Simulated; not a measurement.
# Ta2N: C on a N site, part 2 of 3

What does C on a N site do to the electrons of Ta2N (P-3m1 host)? The defect is relaxed in a supercell and its densities are compared with the perfect crystal's.

DFT PBE, scalar-relativistic, plane waves, PAW.

## Step 4: The neutral defect

The input, input.yaml:

```yaml
crystal:
  lattice:
    - [9.338585, 0.0, 0.0]
    - [-4.669292, 8.087451, 0.0]
    - [0.0, 0.0, 9.739682]
  atoms:
    - { symbol: Ta, position: [0.2221958619, 0.1108964999, 0.3728598037] }
    - { symbol: Ta, position: [0.2218111584, 0.1107043847, 0.8728327043], spin: 0.2 }
    - { symbol: Ta, position: [0.2222498546, 0.4443383031, 0.3728787843] }
    - { symbol: Ta, position: [0.2222887397, 0.4444086781, 0.8723928937] }
    - { symbol: Ta, position: [0.2222452124, 0.7774845882, 0.3728431456] }
    - { symbol: Ta, position: [0.2222935805, 0.7775350091, 0.8724238262] }
    - { symbol: Ta, position: [0.5554953649, 0.1107403263, 0.3725139501] }
    - { symbol: Ta, position: [0.5556050022, 0.1110514296, 0.8724317305] }
    - { symbol: Ta, position: [0.555452362, 0.4443033813, 0.3725049297] }
    - { symbol: Ta, position: [0.5556139928, 0.4442190743, 0.8724083669] }
    - { symbol: Ta, position: [0.5554016704, 0.7774843884, 0.3728855025] }
    - { symbol: Ta, position: [0.555422684, 0.7775345253, 0.8723697675] }
    - { symbol: Ta, position: [0.8888906928, 0.1108587522, 0.3728618755] }
    - { symbol: Ta, position: [0.8890757513, 0.1107565654, 0.8728313401], spin: 0.2 }
    - { symbol: Ta, position: [0.8890297114, 0.4443285463, 0.3724991259] }
    - { symbol: Ta, position: [0.8888171068, 0.4442359337, 0.8724286156] }
    - { symbol: Ta, position: [0.8889129946, 0.7775957363, 0.37282668] }
    - { symbol: Ta, position: [0.8890373293, 0.7779650962, 0.8728599636], spin: 0.2 }
    - { symbol: Ta, position: [0.1109049979, 0.2216327701, 0.1277249466], spin: 0.2 }
    - { symbol: Ta, position: [0.111111792, 0.2219577207, 0.6277477723] }
    - { symbol: Ta, position: [0.1112388295, 0.5553906553, 0.1281016156] }
    - { symbol: Ta, position: [0.1109452837, 0.5552650479, 0.6281227312] }
    - { symbol: Ta, position: [0.1108940423, 0.8888584698, 0.1277477671], spin: 0.2 }
    - { symbol: Ta, position: [0.1111226525, 0.8887152743, 0.6277191107] }
    - { symbol: Ta, position: [0.4445440364, 0.2220638501, 0.1281672321] }
    - { symbol: Ta, position: [0.4446154467, 0.2220857986, 0.627721326] }
    - { symbol: Ta, position: [0.4444286772, 0.5554223671, 0.1281285385] }
    - { symbol: Ta, position: [0.444504505, 0.5552489042, 0.628083428] }
    - { symbol: Ta, position: [0.4443789031, 0.888587376, 0.128148522] }
    - { symbol: Ta, position: [0.4445317356, 0.8888252906, 0.6280749896] }
    - { symbol: Ta, position: [0.7777173766, 0.2221303594, 0.128226187] }
    - { symbol: Ta, position: [0.7777412471, 0.2220479328, 0.627662473] }
    - { symbol: Ta, position: [0.7776897243, 0.5551925614, 0.1281751546] }
    - { symbol: Ta, position: [0.7777330954, 0.5552395212, 0.6276921953] }
    - { symbol: Ta, position: [0.7781637111, 0.8888946695, 0.127764443], spin: 0.2 }
    - { symbol: Ta, position: [0.7778206948, 0.8886816898, 0.6277002331] }
    - { symbol: C, position: [-3.03875e-05, -0.0001997436, 0.0002770596], spin: 0.2 }
    - { symbol: "N", position: [1.39248e-05, -0.0002024396, 0.5002772931] }
    - { symbol: "N", position: [-4.24199e-05, 0.3328751643, 0.0002944713] }
    - { symbol: "N", position: [3.43038e-05, 0.3333211597, 0.5003034948] }
    - { symbol: "N", position: [-2.06821e-05, 0.6666925668, 0.0003130116] }
    - { symbol: "N", position: [2.65687e-05, 0.6663267964, 0.5002905787] }
    - { symbol: "N", position: [0.3331289931, -0.0001676978, 0.0002790045] }
    - { symbol: "N", position: [0.3334855937, -0.0002271465, 0.5002881956] }
    - { symbol: "N", position: [0.33311684, 0.3329386578, 0.0002480768] }
    - { symbol: "N", position: [0.3335063515, 0.3332898738, 0.5003201022] }
    - { symbol: "N", position: [0.333370838, 0.6664947792, 0.000289485] }
    - { symbol: "N", position: [0.3332935852, 0.6664382955, 0.5005225834] }
    - { symbol: "N", position: [0.6668823343, -0.000173186, 0.0003142341] }
    - { symbol: "N", position: [0.6664937022, -0.0002162279, 0.5002877464] }
    - { symbol: "N", position: [0.6666664929, 0.3331555646, 0.000256466] }
    - { symbol: "N", position: [0.6666942166, 0.333151823, 0.5000686384] }
    - { symbol: "N", position: [0.6668516555, 0.6666874404, 0.0002882613] }
    - { symbol: "N", position: [0.6665008926, 0.6662976648, 0.5002723402] }
magnetization:
  spin_polarized: true
basis:
  ecutwfc: 420
  fft_grid_basis: typed
kpoints:
  mp_grid: { grid: [3, 3, 1] }
hamiltonian:
  xc: pbe
  pseudopotentials: { kind: paw }
scf:
  occupations: { method: gaussian, width: 0.05 }
output:
  forces: true
  stress: false
  eigenvalues: true
  bader: true
  write_density: true
  volumetric_format: npy
  populations: true
```

Launch:

```bash
dft run input.yaml --threads 8 --pin off --max-ram 16384MiB --backend cpu --events-out ev --progress --plain --runs-dir out
```

What it wrote:

```text
Warning: RAYON_NUM_THREADS=8 ignored (pool sized by the plan → 8); use --threads N
[... 10 set-up lines as earlier in the session ...]
Crystal: 54 atoms, lattice volume = 735.593 Å³
Basis set: ecut = 420 eV, 14385 PW (Γ), exchange–correlation on 128×128×144 points (8 copies of the dense FFT grid, shifted against one another)
Bands: 336, of which v1, the nominal top of the filled ones, is band 279 counted from 1 (278 counted from 0)
[... 2 set-up lines as earlier in the session ...]
Magnetic group: BNS 1.1 (UNI 1), of the structure as read, at distance tolerance 9.0e-5 Å
k-points: 5 of 9 (time reversal used)
[... 8 set-up lines as earlier in the session ...]
Starting moments: Σ|m| = 1.4 μB on 7 of 54 sites
[... 2 set-up lines as earlier in the session ...]
SCF iter   1: F=—  HF=-364392.046449 eV  |F-HF|=—  |Δ(HF+E_count)|=         —  Δρ=2.91e-2 (↑2.85e-2 ↓2.91e-2)  dr2=7.11e1  dr2_m=4.14e-2  M=0.305 μB ∫|m|=0.359 μB  β_m=0.30  ethr=3.10e-3  ⟨swp⟩=5.0  Hψ=12574  notcnv=0  defer=28
Mixer restart at iter 1: flushing history
preconditioner: auto → Kerker (q_TF=auto, 2.605 Å⁻¹)  [metal: Δε(μ)=0.013 eV  Ē_g=7.601 eV  σ=0.050 eV  W_gap=0.14  n_scr=212 (ndim 8)  ℏωp=22.5 eV  f_vac=0.000  D(μ)=54.90/eV (n_scr^D=634)]
spin=Collinear: Kerker preconditioning applied to the charge; magnetization (m = ρ↑ − ρ↓) channel mixes plain (no charge-response kernel on spin).
SCF iter   2: F=—  HF=-364389.923316 eV  |F-HF|=—  |Δ(HF+E_count)|=    2.12e0  Δρ=2.20e-2 (↑2.15e-2 ↓2.20e-2)  dr2=4.50e1  dr2_m=2.15e-2  M=0.270 μB ∫|m|=0.316 μB  β_m=0.65  ethr=3.10e-3  ⟨swp⟩=2.0  Hψ=3948  notcnv=0  defer=463
[... 8 lines left out ...]
SCF iter  11: F=—  HF=-364383.510305 eV  |F-HF|=—  |Δ(HF+E_count)|=   1.07e-6  Δρ=2.50e-6 (↑2.50e-6 ↓2.41e-6)  dr2=3.08e-7  dr2_m=1.32e-10  M=0.000 μB ∫|m|=0.000 μB  β_m=0.92  ethr=1.03e-9  ⟨swp⟩=2.0  Hψ=4576  notcnv=0  defer=488
SCF iter  12: F=—  HF=-364383.510305 eV  |F-HF|=—  |Δ(HF+E_count)|=   6.71e-8  Δρ=8.19e-7 (↑8.03e-7 ↓8.19e-7)  dr2=2.59e-8  dr2_m=4.25e-12  M=0.000 μB ∫|m|=0.000 μB  β_m=0.90  ethr=5.53e-11  ⟨swp⟩=3.0  Hψ=4571  notcnv=0  defer=488
SCF iter  13: F=-364383.510305 eV  HF=-364383.510305 eV  |F-HF|=1.69e-9  |Δ(HF+E_count)|=   1.49e-8  Δρ=2.23e-7 (↑2.23e-7 ↓2.20e-7)  dr2=2.34e-9  dr2_m=3.87e-13  M=0.000 μB ∫|m|=0.000 μB  ethr=4.66e-12  ⟨swp⟩=12.0  Hψ=14585  notcnv=0
SCF 1 converged in 13 iterations: F = -364383.510305 eV  dr2 = 2.34e-9
WARN: the starting moments were not kept: the SCF closed with an absolute magnetisation of 4.3e-6 μB, where they sum to 1.4 μB in size (7 sites). That is at most 0.1 of that sum. Measured as dr2_m measures the in/out step, that magnetisation stands 1.4e-13 eV from none, at or under the dr2_threshold of 1.0e-7 eV: it is no larger than a step whose dr2_m would equal this threshold. The system may hold no moment; this SCF shows only that its start led to no more than that. To try another start: raise the starting moments (crystal.atoms[].spin, magnetization.per_species, magnetization.initial_magnetization, or on a non-collinear deck that types none of these the spinor_matrix: blocks that start its atoms; where the total moment is fixed, keep their sum and leave initial_magnetization as it is; typed ones take the place of any that the run laid by itself, positive ones on a crystal's lanthanoids without a Hubbard term where scf.initial_density.shell_occupations: [] is typed) or, if the notice of its spin-set hold's release reads "site moments contracting" or "site moments show no strong build", lengthen the hold (scf.mixing.spin_hold: { on: { confirm: 4 } }). Each may lead to a state that holds a moment. A second SCF, from the converged charge density, with the starting moments and any scf.initial_density.shell_occupations laid on it anew, would have followed, and was not run: the deck does not ask for one (magnetization.retry_lost_moments is false, the default). To let it run, set magnetization.retry_lost_moments: true and run the deck again, where that key's refused combinations let it; where memory then withholds it, that run's warning says so.
SCF converged after 13 iterations
Magnetization: 0.0000 μB (278.5000 up, 278.5000 down)
Absolute magnetization: 0.0000 μB (∫|ρ↑−ρ↓|, with the PAW one-centre terms)
Spin contamination: 0.0000 ħ² per cell (⟨S²⟩ above its minimum at these occupations)
Per-site moments (μB) at R_I (Å): [(6.291541170687065e-8, 0.9008091241111432), (2.7933335748200975e-8, 0.8999363796141587), (7.500350955570529e-8, 0.9009179496209743), (5.716080991718297e-9, 0.9016415875425945), (7.445579822869216e-8, 0.9009782700169632), (1.4276109699326467e-8, 0.9016568399323296), (-1.4144189609368062e-8, 0.9010007835725342), (4.8115605653732077e-8, 0.9015265310430448), (4.0114202154785695e-9, 0.9010712025241723), (3.3755862248407305e-8, 0.9016125934189055), (8.045632531521725e-8, 0.9010246809258662), (-6.564904708462218e-10, 0.9016006978051215), (7.965961544986258e-8, 0.9008111947926702), (1.5255195200655907e-8, 0.8999631318161421), (1.2916879762093878e-8, 0.901160039193914), (2.1242316856545846e-8, 0.901661166622947), (9.019149359326062e-8, 0.900939278992813), (6.0380561695191155e-9, 0.8998564889531343), (1.9063464656726623e-8, 0.8999196100191794), (6.73125368270495e-8, 0.9008702935435722), (3.89111882888644e-8, 0.9015741894003432), (-1.8009051168418955e-8, 0.9010746426270815), (1.2170687698004743e-8, 0.9000642663442675), (6.550174737358366e-8, 0.9008895552609597), (2.149140478751286e-8, 0.9017737633264827), (5.5515730642189165e-8, 0.9010634495846234), (2.0449953347535616e-8, 0.9016309385779638), (1.1773882495336341e-8, 0.9009881323672189), (3.2237423729719875e-8, 0.9015734191704972), (2.553848608081871e-9, 0.9010509951941476), (1.069428392486777e-8, 0.9017816376840229), (6.153463209740269e-8, 0.9009372908887786), (-3.937505763688181e-9, 0.9015575745535153), (8.246198807427444e-8, 0.9010212635417929), (-1.2260645589307739e-8, 0.89993696718496), (1.0563769274783597e-7, 0.9008525705262407), (-5.254454526320975e-8, 0.8998564889531343), (-7.500836263836143e-8, 0.9008091241111432), (-3.3198616643597195e-8, 0.9007397012021192), (-4.1072593619182e-8, 0.9009179496209743), (-2.9772611567963603e-8, 0.9008047036948963), (-4.2351957928149094e-8, 0.9009782700169632), (-3.704031075366079e-8, 0.9008971885791616), (-4.008596711419932e-8, 0.9011369650187947), (-3.597832320287739e-8, 0.9009481892476278), (-4.404668723719853e-8, 0.9009881323672189), (-2.4573143357747396e-8, 0.9015734191704972), (-3.5023573390962605e-8, 0.9011012701595486), (-3.4352621022356864e-8, 0.9009707464069274), (-4.565876178226246e-8, 0.9009372908887786), (-2.679067547914294e-8, 0.9015265310430448), (-3.273426505901811e-8, 0.9010212635417929), (-3.048878161451202e-8, 0.9008443396321258), (-4.96403684852436e-8, 0.9010246809258662)]
Free energy (F): -364383.510305 eV
Harris-Foulkes:  -364383.510305 eV  (|F-HF|=1.69e-9)
Internal energy: -364383.481195 eV  (E = F + TS)
E sigma→0 (E₀):  -364383.495750 eV
Entropy (-TS):   -0.029109 eV (-0.539 meV/atom)
Fermi energy:    19.491417 eV
--- Per-component energies (eV) ---
  E_band       = -3254.914171
  E_kinetic    = 15504.952932
  E_local      = -22361.467536  (includes V_loc(G=0)·N_el)
  E_nonlocal   = 1301.925872
  E_hartree    = 7715.049604
  E_xc         = -8952.233930
  E_vxc        = -8728.992023  (∫ρ·V_xc dr)
  E_paw        = -304540.491641  (= ΣΔE_a)
  E_vpaw       = -4401.441015  (= ΣTr[D̂ρ^β])
  E_aug_tail   = 0.007080  (compensation charges beyond the density's cutoff)
  E_ewald      = -53051.223576
  E_smearing   = -0.029109  (= −TS)
  E_closure    = 0.000000  (closes the sum)
  Σ components = -364383.510305   (vs F -364383.510305, Δ=0.00e0)
--- Forces (eV/Å), atoms counted from 1 ---
  atom   1  Ta     0.00007985    -0.00044461    -0.00289784
  atom   2  Ta     0.00124711     0.00259530    -0.00390238
  atom   3  Ta     0.00137956     0.00151995    -0.00002485
  atom   4  Ta     0.00168849    -0.00018704    -0.00219449
  atom   5  Ta     0.00374322     0.00158743     0.00305540
  atom   6  Ta     0.00164440    -0.00117072    -0.00479574
  atom   7  Ta    -0.00227418    -0.00061260    -0.00183632
  atom   8  Ta     0.00143768    -0.00018650    -0.00043229
  atom   9  Ta     0.00092240     0.00096046    -0.00177641
  atom  10  Ta     0.00034067    -0.00297770     0.00167506
  atom  11  Ta     0.00014346     0.00140359     0.00064511
  atom  12  Ta    -0.00188118    -0.00038665    -0.00136713
  atom  13  Ta     0.00127565     0.00171389    -0.00240073
  atom  14  Ta    -0.00071858    -0.00220829    -0.00359828
  atom  15  Ta     0.00267587    -0.00114174    -0.00154082
  atom  16  Ta    -0.00215751    -0.00288404     0.00185860
  atom  17  Ta    -0.00124936     0.00234600    -0.00034651
  atom  18  Ta     0.00244531    -0.00107866    -0.00620987
  atom  19  Ta     0.00114386     0.00158760     0.00485619
  atom  20  Ta    -0.00098427     0.00120268     0.00010458
  atom  21  Ta    -0.00170407     0.00230196     0.00249052
  atom  22  Ta    -0.00059605     0.00101553    -0.00162903
  atom  23  Ta     0.00028194     0.00206268     0.00147249
  atom  24  Ta    -0.00233317    -0.00039606     0.00435718
  atom  25  Ta     0.00150749     0.00317984     0.00367335
  atom  26  Ta    -0.00163129     0.00041290    -0.00296574
  atom  27  Ta    -0.00396552    -0.00054934     0.00101036
  atom  28  Ta     0.00058734     0.00058971     0.00099160
  atom  29  Ta     0.00041587     0.00024600    -0.00129735
  atom  30  Ta    -0.00092928     0.00101653     0.00210598
  atom  31  Ta    -0.00212685    -0.00171562     0.00020077
  atom  32  Ta    -0.00379509     0.00266559     0.00272426
  atom  33  Ta    -0.00048385     0.00126347     0.00417819
  atom  34  Ta    -0.00035664    -0.00125394     0.00004538
  atom  35  Ta    -0.00182069    -0.00067066     0.00120913
  atom  36  Ta    -0.00097267     0.00117677     0.00406981
  atom  37  C      0.00193801     0.00010901     0.00274432
  atom  38  N      0.00002491    -0.00110321     0.00029032
  atom  39  N      0.00178084     0.00117770    -0.00141296
  atom  40  N     -0.00079481    -0.00127676    -0.00147935
  atom  41  N      0.00028146     0.00101300    -0.00228993
  atom  42  N     -0.00016075    -0.00275592    -0.00040337
  atom  43  N     -0.00245836    -0.00233310     0.00158205
  atom  44  N      0.00100082     0.00093585    -0.00062984
  atom  45  N     -0.00032606    -0.00383893     0.00250428
  atom  46  N     -0.00080816    -0.00062240    -0.00179420
  atom  47  N     -0.00042119    -0.00062138    -0.00113471
  atom  48  N      0.00013568     0.00046287    -0.00067519
  atom  49  N      0.00294963    -0.00045910    -0.00163903
  atom  50  N      0.00044504    -0.00157972    -0.00106909
  atom  51  N      0.00089855    -0.00222451     0.00323542
  atom  52  N     -0.00139063    -0.00163714    -0.00038363
  atom  53  N      0.00364301     0.00311622     0.00009763
  atom  54  N      0.00028192    -0.00134628     0.00094947
  max |Σ_I F_I| component: 3.18e-7 eV/Å
--- Band table (eV; the first three rows and the last of 10) ---
[... 4 lines left out ...]
--- Löwdin populations: 54 sites ---
  site symbol       q [e]    m [muB]
     0     Ta     12.5562     0.0000
     1     Ta     12.5440     0.0000
     2     Ta     12.5552     0.0000
     3     Ta     12.5512     0.0000
     4     Ta     12.5553     0.0000
     5     Ta     12.5512     0.0000
     6     Ta     12.5540    -0.0000
     7     Ta     12.5559     0.0000
     8     Ta     12.5540     0.0000
     9     Ta     12.5559     0.0000
    10     Ta     12.5553     0.0000
    11     Ta     12.5512    -0.0000
    12     Ta     12.5564     0.0000
    13     Ta     12.5439     0.0000
    14     Ta     12.5540     0.0000
    15     Ta     12.5560     0.0000
    16     Ta     12.5564     0.0000
    17     Ta     12.5440     0.0000
    18     Ta     12.5441     0.0000
    19     Ta     12.5563     0.0000
    20     Ta     12.5560     0.0000
    21     Ta     12.5539    -0.0000
    22     Ta     12.5441     0.0000
    23     Ta     12.5562     0.0000
    24     Ta     12.5512     0.0000
    25     Ta     12.5554     0.0000
    26     Ta     12.5558     0.0000
    27     Ta     12.5540     0.0000
    28     Ta     12.5559     0.0000
    29     Ta     12.5540     0.0000
    30     Ta     12.5512     0.0000
    31     Ta     12.5553     0.0000
    32     Ta     12.5511    -0.0000
    33     Ta     12.5553     0.0000
    34     Ta     12.5440    -0.0000
    35     Ta     12.5563     0.0000
    36      C      4.7797    -0.0000
    37      N      5.6778    -0.0000
    38      N      5.6780    -0.0000
    39      N      5.6794    -0.0000
    40      N      5.6780    -0.0000
    41      N      5.6793    -0.0000
    42      N      5.6780    -0.0000
    43      N      5.6794    -0.0000
    44      N      5.6781    -0.0000
    45      N      5.6793    -0.0000
    46      N      5.6786    -0.0000
    47      N      5.6788    -0.0000
    48      N      5.6782    -0.0000
    49      N      5.6792    -0.0000
    50      N      5.6787    -0.0000
    51      N      5.6787    -0.0000
    52      N      5.6781    -0.0000
    53      N      5.6793    -0.0000
  spilling = 0.006792 (of n_electrons = 557.000000)
--- Bader charges: 54 sites ---
  site symbol  charge [e]  shift [e]    m [muB]
     0     Ta      0.8770     0.0006     0.0000
     1     Ta      0.9557     0.0009     0.0000
     2     Ta      0.8939     0.0006     0.0000
     3     Ta      0.8911     0.0007     0.0000
     4     Ta      0.8935     0.0006     0.0000
     5     Ta      0.8913     0.0007     0.0000
     6     Ta      0.8944     0.0006     0.0000
     7     Ta      0.8861     0.0007     0.0000
     8     Ta      0.8943     0.0006     0.0000
     9     Ta      0.8860     0.0007     0.0000
    10     Ta      0.8941     0.0006     0.0000
    11     Ta      0.8907     0.0007     0.0000
    12     Ta      0.8768     0.0006     0.0000
    13     Ta      0.9558     0.0009     0.0000
    14     Ta      0.8941     0.0006     0.0000
    15     Ta      0.8859     0.0007     0.0000
    16     Ta      0.8763     0.0006     0.0000
    17     Ta      0.9560     0.0009     0.0000
    18     Ta      0.9557     0.0009     0.0000
    19     Ta      0.8764     0.0006     0.0000
    20     Ta      0.8865     0.0007     0.0000
    21     Ta      0.8937     0.0006     0.0000
    22     Ta      0.9555     0.0009     0.0000
    23     Ta      0.8770     0.0006     0.0000
    24     Ta      0.8911     0.0007     0.0000
    25     Ta      0.8936     0.0006     0.0000
    26     Ta      0.8864     0.0007     0.0000
    27     Ta      0.8942     0.0006     0.0000
    28     Ta      0.8860     0.0007     0.0000
    29     Ta      0.8943     0.0006     0.0000
    30     Ta      0.8905     0.0007     0.0000
    31     Ta      0.8945     0.0006     0.0000
    32     Ta      0.8913     0.0007     0.0000
    33     Ta      0.8940     0.0006     0.0000
    34     Ta      0.9554     0.0009     0.0000
    35     Ta      0.8770     0.0006     0.0000
    36      C     -1.9476     0.0031     0.0000
    37      N     -1.7935     0.0012     0.0000
    38      N     -1.7881     0.0013     0.0000
    39      N     -1.7916     0.0013     0.0000
    40      N     -1.7880     0.0013     0.0000
    41      N     -1.7916     0.0013     0.0000
    42      N     -1.7881     0.0013     0.0000
    43      N     -1.7916     0.0013     0.0000
    44      N     -1.7880     0.0013     0.0000
    45      N     -1.7917     0.0013     0.0000
    46      N     -1.7916     0.0013     0.0000
    47      N     -1.7919     0.0013     0.0000
    48      N     -1.7878     0.0013     0.0000
    49      N     -1.7918     0.0013     0.0000
    50      N     -1.7915     0.0013     0.0000
    51      N     -1.7919     0.0013     0.0000
    52      N     -1.7881     0.0013     0.0000
    53      N     -1.7917     0.0013     0.0000
  estimated error of the sums over rays = 6.5e-4 e
```

Wall time 3.3 min (8 threads of Arm Neoverse V2, shared host); peak memory 8.7 GiB.

Density of the defect cell less that of the perfect one in a lattice plane of the grid's cell (edges 9.34 and 9.34 Å, at 0.000 of the third edge), which holds C and N.

Ten even steps from ' ' (-1.92 e/Å³) to '@' (0.04 e/Å³):
```
==%%@@@@@@@@@@@@@@@@@@@@@@@@@@@@@@@@@@@@@@@@%%==
@@@@@@@@@@@@@@@@@@@@@@@@@@@@@@@@@@@@@@@@@@@@@@@@
@@@@@@@@@@@@@@@@@@@@@@@@@@@@@@@@@@@@@@@@@@@@@@@@
@@@@@@@@@@@@@@@@@@@@@@@@@@@@@@@@@@@@@@@@@@@@@@@@
@@@@@@@@@@@@@@@@@@@@@@@@@@@@@@@@@@@@@@@@@@@@@@@@
@@@@@@@@@@@@@@@@@@@@@@@@@@@@@@@@@@@@@@@@@@@@@@@@
@@@@@@@@@@@@@@@@@@@@@@@@@@@@@@@@@@@@@@@@@@@@@@@@
@@@@@@@@@@@@@@@@@@@@@@@@@@@@@@@@@@@@@@@@@@@@@@@@
@@@@@@@@@@@@@@@@@@@@@@@@@@@@@@@@@@@@@@@@@@@@@@@@
@@@@@@@@@@@@@@@@@@@@@@@@@@@@@@@@@@@@@@@@@@@@@@@@
@@@@@@@@@@@@@@@@@@@@@@@@@@@@@@@@@@@@@@@@@@@@@@@@
@@@@@@@@@@@@@@@@@@@@@@@@@@@@@@@@@@@@@@@@@@@@@@@@
@@@@@@@@@@@@@@@@@@@@@@@@@@@@@@@@@@@@@@@@@@@@@@@@
@@@@@@@@@@@@@@@@@@@@@@@@@@@@@@@@@@@@@@@@@@@@@@@@
@@@@@@@@@@@@@@@@@@@@@@@@@@@@@@@@@@@@@@@@@@@@@@@@
@@@@@@@@@@@@@@@@@@@@@@@@@@@@@@@@@@@@@@@@@@@@@@@@
@@@@@@@@@@@@@@@@@@@@@@@@@@@@@@@@@@@@@@@@@@@@@@@@
@@@@@@@@@@@@@@@@@@@@@@@@@@@@@@@@@@@@@@@@@@@@@@@@
====%%@@@@@@@@@@@@@@@@@@@@@@@@@@@@@@@@@@@@@@@@%%
  --@@@@@@@@@@@@@@@@@@@@@@@@@@@@@@@@@@@@@@@@@@--
```
Columns run along the first of these edges and rows up along the second, over one cell in 24 and 20 even steps from the bottom left corner. Atoms in the plane (fractional): C at (1.00, 1.00), N at (1.00, 0.33), N at (1.00, 0.67), N at (0.33, 1.00), N at (0.33, 0.33), N at (0.33, 0.67), N at (0.67, 1.00), N at (0.67, 0.33), N at (0.67, 0.67).

[end of part 2 of 3]
